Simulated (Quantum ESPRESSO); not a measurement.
MoRu under changes of volume

One of the cells (14.910 Å³/atom); the others are scaled copies at fixed shape and fractional positions:

```
CELL_PARAMETERS angstrom
2.77741 0.00000 0.00000
-1.38871 2.40531 0.00000
0.00000 0.00000 4.46371
ATOMIC_POSITIONS crystal
Ru 0.33333 0.66667 0.50000
Mo 0.66667 0.33333 0.00000
```

The cell comes from a database or a generator and needn't be the stable form of this composition.

```yaml
Program: Quantum ESPRESSO 7.5
Functional: PBEsol
Potentials_or_basis: GBRV 1.5 PBEsol
Cutoff: 612 eV
Density_cutoff: 4898 eV
k_mesh: 11 × 11 × 6
Occupations: fermi-dirac, width 0.05 eV
Spin: no spin polarisation
```

```csv
volume (Å³/atom),energy over the lowest point (meV/atom),pressure (GPa)
14.015,?,?
14.314,0.00,-0.7
14.612,6.46,-6.6
14.910,23.35,-11.9
15.208,49.53,-16.6
15.506,84.01,-20.8
15.805,125.86,-24.6
```

What does the run at 14.015 Å³/atom give?

Energy over the lowest point 5.21 meV/atom; pressure 5.9 GPa.

Worked out: A Birch-Murnaghan fit of order 3 (a polynomial in V^(-2/3)) to the other rows has its minimum at 14.29 Å³/atom, just outside them, with B0 = V·E''(V) = 306 GPa and B' = 4.8 at fixed shape and positions, which overstates the stiffness. It gives 5.41 meV/atom at 14.015 Å³/atom, against the run's 5.21, and -dE/dV = 6.3 GPa, against 5.9.

Energies are extrapolated to zero smearing.

Time and hardware: 7 timed runs behind this (PBEsol single point; inputs of 2 atoms) took 13 to 17 s of wall time each (median 15 s), on 2 MPI ranks of Arm Neoverse V1. Launch command: `OMP_NUM_THREADS=1 mpirun -n 2 pw.x -nk 2 -in pw.in > pw.out`. The hosts were shared, so the times are rough.
